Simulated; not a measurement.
# C₅H₄FN: a spread of methods and bases, part 2 of 2

Gaussian basis; the settings change from run to run. The steps go on from the part before.

## Step 7: wB97X-V/def2-mTZVP

Set apart from the defaults: multiplicity 3.

Contents of in.yaml:

```yaml
crystal:
  periodic: [false, false, false]
  atoms:
    - {symbol: F, position_ang: [-0.548209, -2.501770, -0.214984]}
    - {symbol: C, position_ang: [-0.267153, -1.196811, -0.174567]}
    - {symbol: C, position_ang: [0.003851, -0.587959, 1.032043]}
    - {symbol: C, position_ang: [0.287648, 0.767487, 1.004741]}
    - {symbol: C, position_ang: [0.283997, 1.428553, -0.214782]}
    - {symbol: N, position_ang: [0.020913, 0.828615, -1.370152]}
    - {symbol: C, position_ang: [-0.251561, -0.468665, -1.351399]}
    - {symbol: H, position_ang: [-0.009525, -1.161908, 1.950560]}
    - {symbol: H, position_ang: [0.509050, 1.304645, 1.918982]}
    - {symbol: H, position_ang: [0.503094, 2.490806, -0.264103]}
    - {symbol: H, position_ang: [-0.466803, -0.959894, -2.295839]}
basis:
  gaussian: {orbitals: def2-mTZVP}
magnetization: {spin_polarized: true, initial_magnetization: 2}
hamiltonian: {xc: {name: wB97X-V}}
output: {forces: true}
```

On the command line:

```console
$ dft run in.yaml --threads 4 --pin off --events-out ev --progress --plain --max-ram 10444MiB
```

Standard output, shortened:

```text
Functional definition: wB97X-V
  name "wB97X-V"
  cite "Mardirossian & Head-Gordon, Phys. Chem. Chem. Phys. 16, 9904 (2014) doi:10.1039/C3CP54374A"
  cite "Becke, J. Chem. Phys. 107, 8554 (1997) doi:10.1063/1.475007"
  cite "Vydrov & Van Voorhis, J. Chem. Phys. 133, 244103 (2010) doi:10.1063/1.3521275"
[...]
      + integral(e_c_pw_opposite_spin*poly(b97_u_opposite, cos0, cos1)) + vv10(b, c)
1323 factors; integrals over basis functions are off by at most 1.2e-3 eV
317 factors; integrals over basis functions are off by at most 5.0e-6 eV
[...]
mean field -9452.11505637 eV, -347.3588214481 hartree, gradient 5.9e-6 eV, S^2 2.043002; 6 other end points of the search recorded, 0 dependent functions left out
[...]
reference -9452.11505487 eV, -347.3588213928 hartree; 26, 24 occupied and 119, 121 virtual orbitals, 1323 factors
Total energy: -9452.11505487 eV, -347.3588213928 hartree
[...]
Atom 1 at    -0.267153    -1.196811    -0.174567 Å, force    -0.827536    -1.889044    -3.630230 eV/Å
Atom 2 at     0.003851    -0.587959     1.032043 Å, force     0.912935     1.579192     4.912766 eV/Å
Atom 3 at     0.287648     0.767487     1.004741 Å, force    -0.060904    -0.453344     0.297397 eV/Å
Atom 4 at     0.283997     1.428553    -0.214782 Å, force     0.922960     2.088332     4.082583 eV/Å
Atom 5 at     0.020913     0.828615    -1.370152 Å, force    -1.145172    -2.581288    -5.084277 eV/Å
Atom 6 at    -0.251561    -0.468665    -1.351399 Å, force     0.100975     0.931960    -0.816555 eV/Å
Atom 7 at    -0.009525    -1.161908     1.950560 Å, force     0.005375     0.027065    -0.002955 eV/Å
Atom 8 at     0.509050     1.304645     1.918982 Å, force     0.009007     0.016772     0.046489 eV/Å
Atom 9 at     0.503094     2.490806    -0.264103 Å, force     0.014068     0.037305     0.052873 eV/Å
Atom 10 at    -0.466803    -0.959894    -2.295839 Å, force    -0.015705    -0.051075    -0.042276 eV/Å
Dipole moment:     0.027205    -0.067259     0.352023 e Å
```

Run time: 31 s. Hardware: 4 threads of AMD EPYC 7B13, shared host; peak memory 0.74 GiB.

Largest force 5.816 eV/Å, dipole 1.73 D, ⟨S²⟩ 2.043.

## Step 8: wB97X/aug-cc-pVDZ

Set apart from the defaults: atoms shaken by 0.08 Å, relativity set to none.

Contents of in.yaml:

```yaml
crystal:
  periodic: [false, false, false]
  atoms:
    - {symbol: F, position_ang: [-0.564718, -2.503824, -0.260230]}
    - {symbol: C, position_ang: [-0.293984, -1.003572, -0.225304]}
    - {symbol: C, position_ang: [-0.007413, -0.828689, 0.969737]}
    - {symbol: C, position_ang: [0.271701, 0.876903, 0.964571]}
    - {symbol: C, position_ang: [0.259622, 1.373063, -0.303758]}
    - {symbol: N, position_ang: [0.008822, 0.755235, -1.521746]}
    - {symbol: C, position_ang: [-0.270626, -0.332510, -1.368343]}
    - {symbol: H, position_ang: [-0.045519, -1.239007, 1.989859]}
    - {symbol: H, position_ang: [0.534405, 1.248223, 1.995643]}
    - {symbol: H, position_ang: [0.462021, 2.485835, -0.135110]}
    - {symbol: H, position_ang: [-0.322758, -0.986997, -2.275015]}
basis:
  gaussian: {orbitals: aug-cc-pVDZ}
hamiltonian: {xc: {name: wB97X}, pseudopotentials: {relativity: none}}
output: {forces: true}
```

Launched as before.

Standard output, shortened:

```text
Functional definition: wB97X
  name "wB97X"
  cite "Chai & Head-Gordon, J. Chem. Phys. 128, 084106 (2008) doi:10.1063/1.2834918"
  cite "Becke, J. Chem. Phys. 107, 8554 (1997) doi:10.1063/1.475007"
[...]
  # The coefficients of nought are those of the uniform gas.
[...]
      + exact_x_lr(omega)
[...]
      + integral(e_c_pw_opposite_spin*poly(b97_u_opposite, 1, cos1, cos2, cos3, cos4))
1971 factors; integrals over basis functions are off by at most 5.3e-4 eV
843 factors; integrals over basis functions are off by at most 1.6e-6 eV
[...]
mean field -9450.21764452 eV, -347.2890928487 hartree, gradient 4.9e-5 eV, S^2 0.000000; 0 other end points of the search recorded, 0 dependent functions left out
[...]
reference -9450.21757074 eV, -347.2890901371 hartree; 25, 25 occupied and 172, 172 virtual orbitals, 1971 factors
Total energy: -9450.21757074 eV, -347.2890901371 hartree
[...]
Atom 1 at    -0.293984    -1.003572    -0.225304 Å, force    -2.115871    -9.658875     0.157635 eV/Å
Atom 2 at    -0.007413    -0.828689     0.969737 Å, force     2.133361     9.318254     7.121168 eV/Å
Atom 3 at     0.271701     0.876903     0.964571 Å, force    -0.368584    -6.217368     0.145645 eV/Å
Atom 4 at     0.259622     1.373063    -0.303758 Å, force     0.778827     4.548180     2.856335 eV/Å
Atom 5 at     0.008822     0.755235    -1.521746 Å, force     4.122797    16.715107    -0.099361 eV/Å
Atom 6 at    -0.270626    -0.332510    -1.368343 Å, force    -3.287330   -15.177232    -4.433510 eV/Å
Atom 7 at    -0.045519    -1.239007     1.989859 Å, force     0.041037    -0.679930    -1.085790 eV/Å
Atom 8 at     0.534405     1.248223     1.995643 Å, force    -0.316136     0.442957    -1.589105 eV/Å
Atom 9 at     0.462021     2.485835    -0.135110 Å, force    -0.220183    -1.065696    -1.784501 eV/Å
Atom 10 at    -0.322758    -0.986997    -2.275015 Å, force    -0.609823     0.096765     0.423391 eV/Å
Dipole moment:     0.114987     0.319436     0.489507 e Å
```

Wall time 8 s (4 threads of AMD EPYC 7B13, shared host); peak memory 0.91 GiB.

Largest force 17.216 eV/Å, dipole 2.86 D.

## Step 9: B2PLYP/ANO-RCC-VTZP

Set apart from the defaults: high accuracy.

Contents of in.yaml:

```yaml
crystal:
  periodic: [false, false, false]
  atoms:
    - {symbol: F, position_ang: [-0.548209, -2.501770, -0.214984]}
    - {symbol: C, position_ang: [-0.267153, -1.196811, -0.174567]}
    - {symbol: C, position_ang: [0.003851, -0.587959, 1.032043]}
    - {symbol: C, position_ang: [0.287648, 0.767487, 1.004741]}
    - {symbol: C, position_ang: [0.283997, 1.428553, -0.214782]}
    - {symbol: N, position_ang: [0.020913, 0.828615, -1.370152]}
    - {symbol: C, position_ang: [-0.251561, -0.468665, -1.351399]}
    - {symbol: H, position_ang: [-0.009525, -1.161908, 1.950560]}
    - {symbol: H, position_ang: [0.509050, 1.304645, 1.918982]}
    - {symbol: H, position_ang: [0.503094, 2.490806, -0.264103]}
    - {symbol: H, position_ang: [-0.466803, -0.959894, -2.295839]}
basis:
  gaussian: {orbitals: ANO-RCC-VTZP}
hamiltonian: {xc: {name: B2PLYP}}
accuracy: high
output: {forces: true}
```

Launched as before.

Standard output, shortened:

```text
Functional definition: B2PLYP
  name "B2PLYP"
  cite "Grimme, J. Chem. Phys. 124, 034108 (2006) doi:10.1063/1.2148954"
  cite "Becke, Phys. Rev. A 38, 3098 (1988) doi:10.1103/PhysRevA.38.3098"
  cite "Lee, Yang & Parr, Phys. Rev. B 37, 785 (1988) doi:10.1103/PhysRevB.37.785"
[...]
5114 factors; integrals over basis functions are off by at most 3.5e-9 eV
[...]
mean field -9447.75169143 eV, -347.1984707438 hartree, gradient 3.8e-8 eV, S^2 0.000000; 0 other end points of the search recorded, 0 dependent functions left out
7 core orbitals not correlated: weight in the atoms' cores, before any rotation towards them, 1.000 or more for the frozen orbitals, at most 0.000 for the correlated occupied ones
reference -9447.75172247 eV, -347.1984718847 hartree; 18, 18 occupied and 241, 241 virtual orbitals, 5114 factors
second order -40.59564330 eV of doubles, -0.00000000 eV of singles
[...]
Atom 1 at    -0.267153    -1.196811    -0.174567 Å, force     0.051545     0.241768     0.002701 eV/Å
Atom 2 at     0.003851    -0.587959     1.032043 Å, force    -0.010160    -0.196565     0.266818 eV/Å
Atom 3 at     0.287648     0.767487     1.004741 Å, force     0.064935     0.164055     0.257345 eV/Å
Atom 4 at     0.283997     1.428553    -0.214782 Å, force     0.107678     0.418656     0.161070 eV/Å
Atom 5 at     0.020913     0.828615    -1.370152 Å, force     0.004361     0.199738    -0.321459 eV/Å
Atom 6 at    -0.251561    -0.468665    -1.351399 Å, force    -0.108853    -0.364132    -0.269444 eV/Å
Atom 7 at    -0.009525    -1.161908     1.950560 Å, force     0.001608     0.068057    -0.109056 eV/Å
Atom 8 at     0.509050     1.304645     1.918982 Å, force    -0.025936    -0.061561    -0.109441 eV/Å
Atom 9 at     0.503094     2.490806    -0.264103 Å, force    -0.028735    -0.140673     0.008598 eV/Å
Atom 10 at    -0.466803    -0.959894    -2.295839 Å, force     0.027792     0.061987     0.124171 eV/Å
Dipole moment:     0.062406     0.065457     0.412303 e Å
```

It took 4 min on 4 threads of AMD EPYC 7B13, shared host; peak memory 3 GiB.

Largest force 0.466 eV/Å, dipole 2.03 D.

## Step 10: RPA/STO-3G

Edit in.yaml of step 9 so:

```diff
@@ -15,5 +15,4 @@
 basis:
-  gaussian: {orbitals: ANO-RCC-VTZP}
-hamiltonian: {xc: {name: B2PLYP}}
-accuracy: high
-output: {forces: true}
+  gaussian: {orbitals: STO-3G}
+hamiltonian: {xc: {name: HF}}
+correlation: {method: rpa}
```

Launched as before.

Standard output:

```text
Functional definition: HF
  name "HF"
  cite "Fock, Z. Phys. 61, 126 (1930) doi:10.1007/BF01340294"
  parent pbe
  exchange = exact_x
  correlation = 0
560 factors; integrals over basis functions are off by at most 5.2e-5 eV
mean field evaluation 1: about -9278.2131 eV, gradient 2.9e1 eV
mean field evaluation 2: about -9278.5260 eV, gradient 2.9e1 eV
mean field evaluation 4: about -9281.5862 eV, gradient 2.7e0 eV
mean field evaluation 8: about -9281.6277 eV, gradient 1.3e-1 eV
mean field -9281.62786950 eV, -341.0935328908 hartree, gradient 1.8e-6 eV, S^2 0.000000; 0 other end points of the search recorded, 0 dependent functions left out; unrestricted orbitals would lower it
mean field evaluation 16: about -9282.0735 eV, gradient 8.8e-2 eV
7 core orbitals not correlated: weight in the atoms' cores, before any rotation towards them, 1.000 or more for the frozen orbitals, at most 0.000 for the correlated occupied ones
reference -9281.62786950 eV, -341.0935328908 hartree; 18, 18 occupied and 14, 14 virtual orbitals, 560 factors
Total energy: -9292.52584701 eV, -341.4940261773 hartree
```

It took 0.25 s on 4 threads of AMD EPYC 7B13, shared host.

## Step 11: The runs in one table

| level | charge | multiplicity | geometry | functions | energy (eV) | time |
| --- | --- | --- | --- | --- | --- | --- |
| r2SCAN/6-31G* | 0 | 1 | relaxed | 113 | -9451.390 | 1.8 s |
| B97/cc-pVTZ | 0 | 1 | relaxed | 266 | -9456.596 | 7 s |
| SPW92/pcseg-2 | 0 | 1 | relaxed | 266 | -9382.884 | 2.2 s |
| wB97X-V/def2-TZVP | 0 | 1 | relaxed | 241 | -9457.207 | 30 s |
| HSE06/x2c-TZVPPall | 0 | 1 | relaxed | 273 | -9454.604 | 3 s |
| wB97X-V/def2-mTZVP | 0 | 3 | relaxed | 145 | -9452.115 | 31 s |
| wB97X/aug-cc-pVDZ | 0 | 1 | shaken | 197 | -9450.218 | 8 s |
| B2PLYP/ANO-RCC-VTZP | 0 | 1 | relaxed | 266 | -9458.713 | 4 min |
| RPA/STO-3G | 0 | 1 | relaxed | 39 | -9292.526 | 0.25 s |

## Step 12: Summary of results

The summary covers parts 1 to 2.

| quantity | value |
| --- | --- |
| runs | 9 |
| quickest | RPA/STO-3G, 0.25 s |
| slowest | B2PLYP/ANO-RCC-VTZP, 4 min |
| spread of total energies, same state and geometry | 166.2 eV |
| dipole, same state and geometry | 1.95 to 2.06 D |

In words: Run time spans a factor of 952, from RPA/STO-3G to B2PLYP/ANO-RCC-VTZP. The jobs differ in tasks and options as well as level. The totals spread over 166 eV; they can't be compared across methods or bases. At that geometry and state the dipole changes by 6 % between the lowest and highest value.
